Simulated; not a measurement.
# Ionisation of Sb²⁺: one atom, several choices of relativity

How much does the choice of relativity matter for taking an electron from Sb²⁺? Both Sb²⁺ ([Kr] 4d10 5s2 5p1) and Sb³⁺ ([Kr] 4d10 5s2) are run for each choice.

The numbers are computed with a radial shooting solver on a logarithmic mesh, Libxc functionals (Kohn-Sham, BLYP, spin-unpolarised, spherical densities), except any that are marked as measured or tabulated.

## 1. The atom as given

- element: antimony (Z = 51)
- charge: +2
- electrons: 49
- configuration: [Kr] 4d10 5s2 5p1
- ion: Sb³⁺, [Kr] 4d10 5s2
- choices: non-relativistic; scalar-relativistic; Dirac, 2j+1 shares; Dirac, low j first; scalar-relativistic, finite nucleus; Dirac, 2j+1 shares, finite nucleus; Dirac, c × 3; Dirac, c × 2; Dirac, c × 10

## 2. non-relativistic: Sb²⁺

Input:

```text
Z 51
configuration [Kr] 4d10 5s2 5p1 6s0 4f0
relativity non-relativistic
functional b88,lyp
spin unpolarised
nucleus point
```

## 3. non-relativistic: Sb³⁺

Input:

```text
Z 51
configuration [Kr] 4d10 5s2
relativity non-relativistic
functional b88,lyp
spin unpolarised
nucleus point
```

## 4. scalar-relativistic: Sb²⁺

Input:

```text
Z 51
configuration [Kr] 4d10 5s2 5p1 6s0 4f0
relativity scalar-relativistic
functional b88,lyp
spin unpolarised
nucleus point
c 137.035999084
```

## 5. scalar-relativistic: Sb³⁺

Input:

```text
Z 51
configuration [Kr] 4d10 5s2
relativity scalar-relativistic
functional b88,lyp
spin unpolarised
nucleus point
c 137.035999084
```

## 6. Dirac, 2j+1 shares: Sb²⁺

Input:

```text
Z 51
configuration [Kr] 4d10 5s2 5p1 6s0 4f0
relativity Dirac
functional b88,lyp
spin unpolarised
j_filling average
nucleus point
c 137.035999084
```

## 7. Dirac, 2j+1 shares: Sb³⁺

Input:

```text
Z 51
configuration [Kr] 4d10 5s2
relativity Dirac
functional b88,lyp
spin unpolarised
j_filling average
nucleus point
c 137.035999084
```

## 8. Dirac, low j first: Sb²⁺

Input:

```text
Z 51
configuration [Kr] 4d10 5s2 5p1 6s0 4f0
relativity Dirac
functional b88,lyp
spin unpolarised
j_filling energy
nucleus point
c 137.035999084
```

## 9. Dirac, low j first: Sb³⁺

Input:

```text
Z 51
configuration [Kr] 4d10 5s2
relativity Dirac
functional b88,lyp
spin unpolarised
j_filling energy
nucleus point
c 137.035999084
```

## 10. scalar-relativistic, finite nucleus: Sb²⁺

Input:

```text
Z 51
configuration [Kr] 4d10 5s2 5p1 6s0 4f0
relativity scalar-relativistic
functional b88,lyp
spin unpolarised
nucleus finite rms 4.6802 fm
c 137.035999084
```

## 11. scalar-relativistic, finite nucleus: Sb³⁺

Input:

```text
Z 51
configuration [Kr] 4d10 5s2
relativity scalar-relativistic
functional b88,lyp
spin unpolarised
nucleus finite rms 4.6802 fm
c 137.035999084
```

## 12. Dirac, 2j+1 shares, finite nucleus: Sb²⁺

Input:

```text
Z 51
configuration [Kr] 4d10 5s2 5p1 6s0 4f0
relativity Dirac
functional b88,lyp
spin unpolarised
j_filling average
nucleus finite rms 4.6802 fm
c 137.035999084
```

## 13. Dirac, 2j+1 shares, finite nucleus: Sb³⁺

Changes since step 12:

```diff
@@ -1,3 +1,3 @@
 Z 51
-configuration [Kr] 4d10 5s2 5p1 6s0 4f0
+configuration [Kr] 4d10 5s2
 relativity Dirac
```

## 14. Dirac, c × 3: Sb²⁺

Input:

```text
Z 51
configuration [Kr] 4d10 5s2 5p1 6s0 4f0
relativity Dirac
functional b88,lyp
spin unpolarised
j_filling average
nucleus point
c 411.108
```

## 15. Dirac, c × 3: Sb³⁺

Input:

```text
Z 51
configuration [Kr] 4d10 5s2
relativity Dirac
functional b88,lyp
spin unpolarised
j_filling average
nucleus point
c 411.108
```

## 16. Dirac, c × 2: Sb²⁺

Input:

```text
Z 51
configuration [Kr] 4d10 5s2 5p1 6s0 4f0
relativity Dirac
functional b88,lyp
spin unpolarised
j_filling average
nucleus point
c 274.072
```

## 17. Dirac, c × 2: Sb³⁺

Input:

```text
Z 51
configuration [Kr] 4d10 5s2
relativity Dirac
functional b88,lyp
spin unpolarised
j_filling average
nucleus point
c 274.072
```

## 18. Dirac, c × 10: Sb²⁺

Input:

```text
Z 51
configuration [Kr] 4d10 5s2 5p1 6s0 4f0
relativity Dirac
functional b88,lyp
spin unpolarised
j_filling average
nucleus point
c 1370.35999
```

## 19. Dirac, c × 10: Sb³⁺

Input:

```text
Z 51
configuration [Kr] 4d10 5s2
relativity Dirac
functional b88,lyp
spin unpolarised
j_filling average
nucleus point
c 1370.35999
```

Q: Predict the outcome of this session. Wanted: for each run, relativity; E(Sb²⁺); Δ-SCF; −ε(HOMO); <r> HOMO; error.

As calculated:

```csv
relativity,E(Sb²⁺) (hartree),Δ-SCF (eV),−ε(HOMO) (eV),<r> HOMO (bohr),error (eV)
non-relativistic,-6315.10697,24.363,20.007,2.526,-0.96
scalar-relativistic,-6481.20708,24.470,20.074,2.504,-0.85
"Dirac, 2j+1 shares",-6483.25358,24.496,19.800,2.531,-0.83
"Dirac, low j first",-6483.27500,25.079,20.582,2.450,-0.24
"scalar-relativistic, finite nucleus",-6481.02473,24.470,20.074,2.504,-0.85
"Dirac, 2j+1 shares, finite nucleus",-6483.07066,24.496,19.801,2.531,-0.83
"Dirac, c × 3",-6332.67212,24.376,19.986,2.526,-0.95
"Dirac, c × 2",-6354.99528,24.393,19.958,2.527,-0.93
"Dirac, c × 10",-6316.67737,24.364,20.006,2.526,-0.96
```

**Reading.** The NIST Atomic Spectra Database lists 25.324 eV (measured). The smallest miss is that of Dirac, low j first (-0.24 eV), the largest that of non-relativistic (-0.96 eV). Runs with a scaled speed of light are not ranked. The ionisation energies span 0.72 eV, the total energies of Sb²⁺ 4576 eV (scaled speeds of light included): most of the change in the total cancels in the difference. From the non-relativistic level to Dirac, 2j+1 shares, finite nucleus the 1s level goes from -29194 to -30306 eV and the ionisation energy moves by +0.13 eV. Levels marked c × scale the speed of light and are no model of nature. Spin polarisation and multiplet splitting of open shells are left out at every level.

**Sources of the measured values.**

From NIST Atomic Spectra Database: ionisation energy of Sb²⁺ 25.3235 eV.

Time and hardware: 18 timed runs behind this took 0.08 to 0.14 s of wall time each (median 0.11 s), on one thread (processor not recorded).
